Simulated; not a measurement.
# Tb3SiTe: from a guess to a relaxed structure, part 2 of 2

The task: take a trial cell of Tb3SiTe to zero force and stress.

DFT PBE, scalar-relativistic, plane waves, PAW; 4f electrons in the core of a trivalent norm-conserving potential. Earlier steps stand in the parts before.

**4. Relaxation on the finer mesh**

The end of the coarse run is made exact in the group found at a tolerance of 0.06 Å and reduced to its primitive cell.

File input.yaml:

```yaml
crystal:
  lattice:
    - [5.3643470674, 0.0, 0.0]
    - [0.0, 5.3643470674, 0.0]
    - [0.0, 0.0, 5.3643470674]
  atoms:
    - { symbol: Tb, position: [0.5, 0.0, 0.0] }
    - { symbol: Tb, position: [0.0, 0.5, 0.0] }
    - { symbol: Tb, position: [0.0, 0.0, 0.5] }
    - { symbol: Si, position: [0.0, 0.0, 0.0] }
    - { symbol: Te, position: [0.5, 0.5, 0.5] }
basis:
  ecutwfc: 690
kpoints:
  mp_grid: { grid: [8, 8, 8] }
hamiltonian:
  xc: pbe
  pseudopotentials:
    kind: paw
    paw: { Tb: "pseudopotentials/pbe/nc/lanthanide_3plus/Tb.nc.paw" }
scf:
  occupations: { method: gaussian, width: 0.1 }
output:
  forces: true
  stress: true
  eigenvalues: true
relax:
  adjacent_minimum: "off"
  f_tol: 0.01
  max_steps: 80
  cell: { stress_tol: 0.05 }
```

The run is started by

```
dft run input.yaml --threads 1 --pin off --max-ram 2560MiB --backend cpu --events-out ev --progress --plain --runs-dir out
```

Log, shortened:

```text
Warning: RAYON_NUM_THREADS=1 ignored (pool sized by the plan → 1); use --threads N
Tb: read from a norm-conserving record beside PAW files; such a site has no one-centre terms, and under a hybrid no exact exchange with its core (scaled_semilocal), whatever hamiltonian.pseudopotentials.frozen_core_exchange says
[...]
Pseudopotentials: kind: paw
Pseudopotential: Tb, nc, valence charge 11, recommended cutoff 680.284656 eV (normal), <dir>
Pseudopotential: Si, paw, valence charge 4, recommended cutoff 420 eV (normal), Si.paw
Pseudopotential: Te, paw, valence charge 16, recommended cutoff 420 eV (normal), Te.paw
Functional definition: PBE
[...]
Crystal: 5 atoms, lattice volume = 154.366 Å³
Basis set: ecut = 690 eV, 6403 PW (Γ), exchange–correlation on 96×96×96 points (8 copies of the dense FFT grid, shifted against one another)
[...]
  atom   3  Tb     0.00000000    -0.00000000     0.00000000
  atom   4  Si     0.00000000     0.00000000     0.00000000
  atom   5  Te     0.00000000     0.00000000     0.00000000
[...]
--- Stress (GPa, compression-positive) ---
        0.045313       0.000000       0.000000
        0.000000       0.045313       0.000000
        0.000000       0.000000       0.045313
  P = ⅓ Tr σ = 0.0453 GPa (0.453 kbar)
--- Band table (eV; the first three rows and the last of 35) ---
[...]
--- Relaxed structure (1 steps of the walk, 1 accepted, 1 SCFs on fresh bases) ---
  F+E_penalty+E_count = -11098.96478297 eV   max|allowed force component| = 3.203e-29 eV/Å   (the final SCF, on the basis selected at the relaxed cell)
  cell:  # Å, volume = 154.3656 Å³
    - [5.3643470674, 0.0, 0.0]
    - [0.0, 5.3643470674, 0.0]
    - [0.0, 0.0, 5.3643470674]
  atoms:
    - { symbol: Tb, position: [0.5, 0.0, 0.0] }
    - { symbol: Tb, position: [0.0, 0.5, 0.0] }
    - { symbol: Tb, position: [0.0, 0.0, 0.5] }
    - { symbol: Si, position: [0.0, 0.0, 0.0] }
    - { symbol: Te, position: [0.5, 0.5, 0.5] }
```

It took 39 s on 1 thread of Arm Neoverse V2, shared host; peak memory 0.61 GiB.

Relaxation path:

| step | E - E(step 1) (eV/cell) | largest force component (eV/Å) | pressure (GPa) | volume (Å³) |
| --- | --- | --- | --- | --- |
| 1 | 0.0000 | 0.0000 | 0.05 | 154.37 |
| 2 | 0.0000 | 0.0000 | 0.05 | 154.37 |

Step 1 is the start. Step 2 repeats the geometry before it on a plane-wave basis chosen anew for that cell, so its energy need not be comparable with the rows above.

|  | before | after | change |
| --- | --- | --- | --- |
| a (Å) | 5.364 | 5.364 | 0.0 % |
| b (Å) | 5.364 | 5.364 | 0.0 % |
| c (Å) | 5.364 | 5.364 | 0.0 % |
| volume (Å³/atom) | 30.87 | 30.87 | 0.0 % |
| shortest distance (Å) | 2.682 | 2.682 | 0.0 % |
| space group (0.01 Å) | Pm-3m | Pm-3m | same |

The run keeps the 48 symmetry operations of the start, so it could not have lowered the symmetry.

**5. Changing settings: xc_grid 3, occupations.method tetrahedron_uncorrected, preconditioner local_kerker, ecutwfc left out, width left out**

Changes to input.yaml since step 4:

```diff
@@ -12,3 +12,3 @@
 basis:
-  ecutwfc: 690
+  xc_grid: 3
 kpoints:
@@ -21,11 +21,7 @@
 scf:
-  occupations: { method: gaussian, width: 0.1 }
+  occupations: { method: tetrahedron_uncorrected }
+  mixing: { preconditioner: local_kerker }
 output:
   forces: true
+  eigenvalues: true
   stress: true
-  eigenvalues: true
-relax:
-  adjacent_minimum: "off"
-  f_tol: 0.01
-  max_steps: 80
-  cell: { stress_tol: 0.05 }
```

The run is started by

```
dft run input.yaml --threads 1 --pin off --max-ram 2560MiB --backend cpu --events-out ev --progress --plain --runs-dir out
```

Log, shortened:

```text
Warning: RAYON_NUM_THREADS=1 ignored (pool sized by the plan → 1); use --threads N
Tb: read from a norm-conserving record beside PAW files; such a site has no one-centre terms, and under a hybrid no exact exchange with its core (scaled_semilocal), whatever hamiltonian.pseudopotentials.frozen_core_exchange says
[...]
Pseudopotentials: kind: paw
Pseudopotential: Tb, nc, valence charge 11, recommended cutoff 680.284656 eV (normal), <dir>
Pseudopotential: Si, paw, valence charge 4, recommended cutoff 420 eV (normal), Si.paw
Pseudopotential: Te, paw, valence charge 16, recommended cutoff 420 eV (normal), Te.paw
Functional definition: PBE
[...]
Crystal: 5 atoms, lattice volume = 154.366 Å³
Basis set: ecut = 680.284656 eV, 6235 PW (Γ), exchange–correlation on 144×144×144 points (27 copies of the dense FFT grid, shifted against one another)
[...]
SCF iter   8: F=-11098.872291 eV  HF=-11098.872291 eV  |F-HF|=3.51e-9  |Δ(HF+E_count)|=   5.92e-8  Δρ=1.25e-6  dr2=5.97e-9  ethr=1.89e-10  ⟨swp⟩=7.8  Hψ=4767  notcnv=0
[...]
SCF converged after 8 iterations
Free energy (F): -11098.872291 eV
[...]
E sigma→0 (E₀):  -11098.872291 eV
Entropy (-TS):   -0.000490 eV (-0.098 meV/atom)
Fermi energy:    9.672613 eV
[...]
--- Forces (eV/Å), atoms counted from 1 ---
  atom   1  Tb    -0.00000000    -0.00000000     0.00000000
  atom   2  Tb     0.00000000     0.00000000     0.00000000
  atom   3  Tb     0.00000000    -0.00000000     0.00000000
  atom   4  Si    -0.00000000    -0.00000000     0.00000000
  atom   5  Te     0.00000000    -0.00000000     0.00000000
[...]
--- Stress (GPa, compression-positive) ---
        0.082651       0.000000       0.000000
        0.000000       0.082651       0.000000
        0.000000       0.000000       0.082651
  P = ⅓ Tr σ = 0.0827 GPa (0.827 kbar)
--- Band table (eV; the first three rows and the last of 35) ---
[...]
```

Wall time 16 s (1 thread of Arm Neoverse V2, shared host); peak memory 0.65 GiB.

```tsv
run	ending	energy change	pressure (GPa)	gap (eV)	force (eV/Å)	cycles	time
step 4	converged	0	0.0	0.00	0.00	-	39 s
variant	converged	+16.2 meV/atom (σ→0)	0.1	0.00	0.00	8	16 s
```

Changing the numerical grids, smearing, mixing and cutoff moves the energy by +16.2 meV/atom (σ→0 values). Mixing only sets the path, so the shift comes from the other change. More than one kind of setting changed, and this run alone doesn't tell their shares apart.

**6. Outcome**

This closing draws on all 2 parts. Changes of volume or cell count from the first structure of part 1.

| quantity | value |
| --- | --- |
| symmetry at the end (tolerance 0.05 Å) | space group Pm-3m (No. 221) |
| conventional cell | a = 5.364 Å, b = 5.364 Å, c = 5.364 Å, α = 90.00°, β = 90.00°, γ = 90.00° |
| volume | 30.87 Å³/atom |
| energy over the elements | -0.37 eV/atom |
| gap on the mesh | none (metal) |

The space group Pm-3m (No. 221) is kept, and the volume per atom grows by 39.2 % from the first guess. It lies below the elements, which doesn't yet make it stable: competing phases were not computed in this session. No finished test with a distortion of lower symmetry is shown, so the end may be a saddle point. The runs treat Tb, Te without spin-orbit coupling. The lanthanide's 4f electrons sit in the core of its potential, so it is trivalent by construction and shows no f bands or moments.

